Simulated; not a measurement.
# WS2: a line through a two-coordinate scan, part 2 of 2

Aim: follow the energy of WS₂ (P-3m1, No. 164; 6 atoms in the cell) along one coordinate, amplitude of mode 4 (29 cm⁻¹), with the other held at equal normal strain along x, y and z = 0.00 %.

DFT PBE+D3(BJ), scalar-relativistic, plane waves, PAW. The steps go on from the part before.

### 7 Grid point (−0.068 Å, 0.00 %)

Input file input.yaml:

```yaml
crystal:
  lattice:
    - [3.1540686901, 0.0, 0.0]
    - [-1.5770343451, 2.7315036109, 0.0]
    - [0.0, 0.0, 12.1427509846]
  atoms:
    - { symbol: W, position: [0.3117104688, 0.6666666667, 0.7499331087] }
    - { symbol: W, position: [0.6882895312, 0.3333333333, 0.2500668913] }
    - { symbol: S, position: [0.3547033701, 0.6666666667, 0.1203774713] }
    - { symbol: S, position: [0.645302228, 0.3333333333, 0.6202447091] }
    - { symbol: S, position: [0.354697772, 0.6666666667, 0.3797552909] }
    - { symbol: S, position: [0.6452966299, 0.3333333333, 0.8796225287] }
basis:
  ecutwfc: 420
kpoints:
  mp_grid: { grid: [12, 12, 4] }
hamiltonian:
  xc: pbe
  dispersion: d3bj
scf:
  occupations: { method: gaussian, width: 0.05 }
output:
  forces: true
  stress: true
  eigenvalues: true
  write_density: true
  write_potential: true
  elf: true
  volumetric_format: npy
```

Run with:

```
> dft run input.yaml --threads 2 --pin off --max-ram 4096MiB --backend cpu --events-out ev --progress --plain --runs-dir out
```

The log of the run:

```text
Warning: RAYON_NUM_THREADS=2 ignored (pool sized by the plan → 2); use --threads N
Engine: dft, x86_64-unknown-linux-gnu
Pseudopotentials: kind: paw
Pseudopotential: W, paw, valence charge 14, recommended cutoff 420 eV (normal), W.paw
Pseudopotential: S, paw, valence charge 6, recommended cutoff 420 eV (normal), S.paw
Functional definition: PBE
  parameter kappa = 0.804
  parameter beta = 0.06672455060314922
  exchange = pbe_x(kappa = kappa, mu = beta*pi^2/3)
  correlation = pbe_c(beta = beta)
Crystal: 6 atoms, lattice volume = 104.614 Å³
Basis set: ecut = 420 eV, 2033 PW (Γ), exchange–correlation on 48×48×180 points (8 copies of the dense FFT grid, shifted against one another)
Bands: 32, of which v1, the nominal top of the filled ones, is band 26 counted from 1 (25 counted from 0)
Symmetry: 2 space group operations
Space group: P-1 (ITA 2), of the structure as read, at distance tolerance 4.7e-5 Å
k-points: 292 of 576
Non-local potential: W, projectors of the file, l = 0: 3, l = 1: 2, l = 2: 2, l = 3: 1
Non-local potential: S, projectors of the file, l = 0: 2, l = 1: 2, l = 2: 2
PAW form: soft (Blöchl's): semilocal exchange-correlation on the pseudo side does not see the compensation charge
PAW one-centre angular grid: W, 590 points (default); XC on 64 Gauss nodes
PAW one-centre angular grid: S, 110 points (default); XC on 64 Gauss nodes
Initial density: superposition of atomic densities (neutral atoms: chi_scale 0, normalization atom), corrected by the library's trained network
Initial wavefunctions: pseudopotential atomic-orbital guess
Functional: x = pbe(κ = 0.804, μ = 0.2195149727645171), c = pbe(β = 0.06672455060314922)
SCF iter   1: F=—  HF=-24385.306462 eV  |F-HF|=—  |Δ(HF+E_count)|=         —  Δρ=5.14e-3  dr2=1.04e-2  ethr=1.77e-3  ⟨swp⟩=6.3  Hψ=43777  notcnv=0
preconditioner: auto → Resta (q_TF=auto, 2.428 Å⁻¹)  ε∞=7.6  [insulator: Δε(μ)=0.887 eV  Ē_g=8.454 eV  σ=0.050 eV  W_gap=1.00  n_scr=26 (ndim 8)  ℏωp=21.8 eV  f_vac=0.011  D(μ)=0.00/eV (n_scr^D=0)  ε∞_Penn≈7.6]
SCF iter   2: F=—  HF=-24385.311969 eV  |F-HF|=—  |Δ(HF+E_count)|=   5.51e-3  Δρ=2.85e-3  dr2=2.45e-3  ethr=1.99e-5  ⟨swp⟩=2.0  Hψ=15110  notcnv=0  defer=22
SCF iter   3: F=—  HF=-24385.316334 eV  |F-HF|=—  |Δ(HF+E_count)|=   4.36e-3  Δρ=7.62e-4  dr2=3.70e-4  ethr=4.71e-6  ⟨swp⟩=2.0  Hψ=13038  notcnv=0  defer=22
SCF iter   4: F=—  HF=-24385.316568 eV  |F-HF|=—  |Δ(HF+E_count)|=   2.34e-4  Δρ=9.64e-5  dr2=1.88e-5  ethr=7.12e-7  ⟨swp⟩=2.0  Hψ=13100  notcnv=0  defer=22
SCF iter   5: F=—  HF=-24385.316616 eV  |F-HF|=—  |Δ(HF+E_count)|=   4.86e-5  Δρ=3.30e-5  dr2=1.29e-6  ethr=3.62e-8  ⟨swp⟩=2.0  Hψ=12811  notcnv=0  defer=22
SCF iter   6: F=—  HF=-24385.316617 eV  |F-HF|=—  |Δ(HF+E_count)|=   7.29e-7  Δρ=9.28e-6  dr2=1.06e-7  ethr=2.48e-9  ⟨swp⟩=2.0  Hψ=13673  notcnv=0  defer=22
SCF iter   7: F=-24385.316617 eV  HF=-24385.316617 eV  |F-HF|=2.39e-9  |Δ(HF+E_count)|=   7.96e-8  Δρ=1.53e-6  dr2=3.27e-9  ethr=1.92e-10  ⟨swp⟩=13.3  Hψ=69275  notcnv=0
SCF 1 converged in 7 iterations: F = -24385.316617 eV  dr2 = 3.27e-9
SCF converged after 7 iterations
Free energy (F): -24385.316617 eV
Harris-Foulkes:  -24385.316617 eV  (|F-HF|=2.39e-9)
Internal energy: -24385.316617 eV  (E = F + TS)
E sigma→0 (E₀):  -24385.316617 eV
Fermi energy:    12.512391 eV
--- Per-component energies (eV) ---
  E_band       = -357.407837
  E_kinetic    = 1334.645803
  E_local      = -3361.191887  (includes V_loc(G=0)·N_el)
  E_nonlocal   = 114.828502
  E_hartree    = 1327.968775
  E_xc         = -925.247955
  E_vxc        = -831.363454  (∫ρ·V_xc dr)
  E_paw        = -19526.335783  (= ΣΔE_a)
  E_vpaw       = -270.266030  (= ΣTr[D̂ρ^β])
  E_aug_tail   = -0.000125  (compensation charges beyond the density's cutoff)
  E_ewald      = -3347.372955
  E_disp       = -2.610992  (pairwise vdW)
  E_smearing   = -0.000000  (= −TS)
  E_closure    = 0.000000  (closes the sum)
  Σ components = -24385.316617   (vs F -24385.316617, Δ=0.00e0)
--- Forces (eV/Å), atoms counted from 1 ---
  atom   1  W      0.03905274    -0.00124437     0.00057668
  atom   2  W     -0.03905274     0.00124437    -0.00057668
  atom   3  S     -0.00665075     0.00240169     0.00425389
  atom   4  S      0.00663502    -0.00242505     0.00565214
  atom   5  S     -0.00663502     0.00242505    -0.00565214
  atom   6  S      0.00665075    -0.00240169    -0.00425389
  max |Σ_I F_I| component: 0.00e0 eV/Å
--- Stress (GPa, compression-positive) ---
       -0.001892      -0.037564       0.001927
       -0.037564       0.010843      -0.000135
        0.001927      -0.000135       0.021917
  P = ⅓ Tr σ = 0.0103 GPa (0.103 kbar)
--- Band table (eV; the first three rows and the last of 292) ---
  k-point 0: bands = ["-62.5209", "-62.5209", "-26.8219", "-26.8218", "-26.6396", "-26.6395", "-26.6395", "-26.6394", "-3.6404", "-3.3568", "-2.1327", "-1.6043", "4.3027", "5.5067", "8.0751", "8.5495", "8.5575", "8.5690", "8.5735", "9.7787", "9.7814", "9.8380", "9.8549", "10.6493", "10.7690", "12.0706", "14.2941", "14.3158", "14.3192", "14.3416", "14.3454", "14.3598"]
  k-point 1: bands = ["-62.5209", "-62.5209", "-26.8219", "-26.8219", "-26.6396", "-26.6395", "-26.6394", "-26.6394", "-3.6072", "-3.4100", "-2.0463", "-1.6762", "4.4428", "5.2695", "8.3988", "8.5529", "8.5591", "8.5673", "8.5700", "9.7894", "9.7901", "9.8297", "9.8438", "9.9373", "11.3341", "11.9968", "14.2908", "14.2947", "14.3129", "14.3350", "14.3925", "14.4014"]
  k-point 2: bands = ["-62.5209", "-62.5209", "-26.8219", "-26.8219", "-26.6395", "-26.6395", "-26.6394", "-26.6394", "-3.5184", "-3.5174", "-1.8554", "-1.8539", "4.8133", "4.8160", "8.5612", "8.5613", "8.5631", "8.5631", "9.1162", "9.1190", "9.8095", "9.8097", "9.8167", "9.8170", "11.7594", "11.7619", "14.2863", "14.2868", "14.3210", "14.3210", "14.4568", "14.4574"]
  k-point 291: bands = ["-62.5018", "-62.5018", "-27.0047", "-27.0047", "-26.7534", "-26.7534", "-26.7258", "-26.7258", "-1.2961", "-1.2956", "-1.0603", "-1.0601", "4.7729", "4.7740", "5.9762", "5.9775", "6.9909", "6.9924", "7.9640", "7.9644", "9.0837", "9.0851", "10.1553", "10.1562", "10.4318", "10.4327", "14.3594", "14.3596", "14.7967", "14.7972", "15.4107", "15.4117"]
```

It took 9.3 s on 2 threads of AMD EPYC 9R45 (Zen 5), shared host; peak memory 0.92 GiB.

Density in a lattice plane of the grid's cell (edges 3.15 and 12.14 Å, at 0.333 of the third edge), which holds W and S.

Values in e/Å³, 12 rows by 6 columns:
```
0.23 0.10 0.36 1.08 1.16 0.91
0.39 0.25 0.50 1.06 1.07 0.93
0.60 1.03 0.53 0.28 0.25 0.30
0.39 0.25 0.50 1.04 1.05 0.92
0.23 0.10 0.36 1.06 1.11 0.90
0.05 0.05 0.06 0.09 0.11 0.07
0.26 0.42 0.32 0.14 0.08 0.11
0.43 0.48 0.45 0.45 0.67 0.50
0.70 0.27 0.47 3.75 4.26 4.76
0.43 0.49 0.45 0.45 0.66 0.49
0.26 0.42 0.32 0.14 0.08 0.11
0.04 0.05 0.06 0.08 0.10 0.07
```
Columns run along the first of these edges and rows up along the second, over one cell in 6 and 12 even steps from the bottom left corner. Atoms in the plane (fractional): W at (0.69, 0.25), S at (0.65, 0.62), S at (0.65, 0.88).

ELF in the same plane.

Ten even steps from ' ' (0.02) to '@' (0.95):
```
--  ++@@@@@@
**..####::%%
**..####::%%
::..--******
::==::......
::..--****++
**..####::%%
**..####::%%
--  ++@@@@@@
      ::--..
--**==      
**%%##--..::
**####--..::
::==--==##++
::--::##  **
::==--==##++
**####--::::
**%%##--..::
==##==      
      ..--..
```
Columns run along the first of these edges and rows up along the second, over one cell in 6 and 20 even steps from the bottom left corner. Atoms in the plane (fractional): W at (0.69, 0.25), S at (0.65, 0.62), S at (0.65, 0.88).

Both are smooth fields of the valence electrons: close to the nuclei they are not physical.

Maxima of ELF outside the ion cores: 0.96 beside S, off the lines to its neighbours, 0.9 Å from S; 0.87 on the S–W line, 0.8 Å from S; 0.86 in the shell around S, 0.8 Å from S.

On the map this point reads 3.6 meV.

### 8 Variant: ecutwfc 450 eV

input.yaml, as its differences from that of step 7:

```diff
@@ -13,3 +13,3 @@
 basis:
-  ecutwfc: 420
+  ecutwfc: "450 eV"
 kpoints:
@@ -23,7 +23,3 @@
   forces: true
+  eigenvalues: true
   stress: true
-  eigenvalues: true
-  write_density: true
-  write_potential: true
-  elf: true
-  volumetric_format: npy
```

Run with:

```
> dft run input.yaml --threads 2 --pin off --max-ram 4096MiB --backend cpu --events-out ev --progress --plain --runs-dir out
```

The log of the run, cut to the lines that bear on the results:

```text
Warning: RAYON_NUM_THREADS=2 ignored (pool sized by the plan → 2); use --threads N
[...]
[... 4 set-up lines as earlier in the session ...]
[...]
Crystal: 6 atoms, lattice volume = 104.614 Å³
Basis set: ecut = 450 eV, 2347 PW (Γ), exchange–correlation on 48×48×180 points (8 copies of the dense FFT grid, shifted against one another)
Bands: 32, of which v1, the nominal top of the filled ones, is band 26 counted from 1 (25 counted from 0)
[... 2 set-up lines as earlier in the session ...]
k-points: 292 of 576
[...]
SCF iter   1: F=—  HF=-24385.307988 eV  |F-HF|=—  |Δ(HF+E_count)|=         —  Δρ=5.16e-3  dr2=1.03e-2  ethr=1.77e-3  ⟨swp⟩=6.3  Hψ=43902  notcnv=0
[...]
SCF iter   7: F=-24385.318311 eV  HF=-24385.318311 eV  |F-HF|=2.77e-9  |Δ(HF+E_count)|=   8.05e-8  Δρ=1.54e-6  dr2=3.08e-9  ethr=1.92e-10  ⟨swp⟩=8.9  Hψ=38795  notcnv=0
[...]
SCF converged after 7 iterations
Free energy (F): -24385.318311 eV
[...]
E sigma→0 (E₀):  -24385.318311 eV
Fermi energy:    12.512399 eV
[...]
--- Forces (eV/Å), atoms counted from 1 ---
  atom   1  W      0.03904940    -0.00124495     0.00055375
  atom   2  W     -0.03904940     0.00124495    -0.00055375
  atom   3  S     -0.00665145     0.00240311     0.00452228
  atom   4  S      0.00663590    -0.00242642     0.00592796
  atom   5  S     -0.00663590     0.00242642    -0.00592796
  atom   6  S      0.00665145    -0.00240311    -0.00452228
[...]
--- Stress (GPa, compression-positive) ---
       -0.005525      -0.037570       0.001928
       -0.037570       0.007218      -0.000135
        0.001928      -0.000135       0.018916
  P = ⅓ Tr σ = 0.0069 GPa (0.069 kbar)
--- Band table (eV; the first three rows and the last of 292) ---
[...]
```

Wall time 7.6 s (2 threads of AMD EPYC 9R45 (Zen 5), shared host); peak memory 0.99 GiB.

```
    run     ending  energy change  pressure (GPa)  gap (eV)  force (eV/Å)  cycles   time
 step 7  converged              0             0.0      0.89          0.04       7  9.3 s
variant  converged  -0.3 meV/atom             0.0      0.89          0.04       7  7.6 s
```

Changing the cutoff leaves the energy as it was (-0.3 meV/atom).

### 9 The line in numbers

What follows sums up all 2 parts.

```
amplitude of mode 4 (29 cm⁻¹), largest displacement in the unstrained cell (Å)  step  energy (meV)  slope (meV per Å)  pressure (GPa)  band gap on the k-mesh (eV)  largest force on an atom (eV/Å)
                                                                        −0.341     3            80               −408            0.43                        0.847                            0.172
                                                                        −0.273     4            53               −361            0.29                        0.861                            0.144
                                                                        −0.205     5            31               −291            0.16                        0.873                            0.112
                                                                        −0.136     6            14               −203            0.07                        0.882                            0.077
                                                                        −0.068     7           3.6               −104            0.01                        0.888                            0.039
                                                                         0.000     –             0                  0           −0.01                        0.890                            0.001
                                                                         0.068     –           3.6                104            0.01                        0.888                            0.039
                                                                         0.136     –            14                203            0.07                        0.882                            0.077
                                                                         0.205     –            31                291            0.16                        0.873                            0.112
                                                                         0.273     –            53                361            0.29                        0.861                            0.144
                                                                         0.341     –            80                408            0.43                        0.847                            0.172
```

Energies count from the relaxed high-symmetry cell. Rows without a step come from runs not printed here or follow by symmetry. Slopes come from the forces (and the stress, where the cell changes), not from differences of energies.

```
                                             run        outcome
step 8, run with ecutwfc 450 eV (against step 7)  -0.3 meV/atom
```

In words: The lowest point of the line is at 0.000 Å, 0 meV from the zero. A fit to energies and slopes at the lowest point and its two neighbours puts the minimum at 0.0000 Å, with a curvature of about 1500 meV per Å². The highest point computed, at −0.341 Å, lies 80 meV above the lowest. This is one cut through a surface in two coordinates; it holds the lowest point sampled, which need not be a minimum. With the other coordinates free, the energies away from the reference would be the same or lower. These runs have no spin-orbit coupling; with W it would split and shift bands.

These are semilocal Kohn-Sham gaps, which aren't the measured quantity. Such gaps usually fall short of the measured ones.
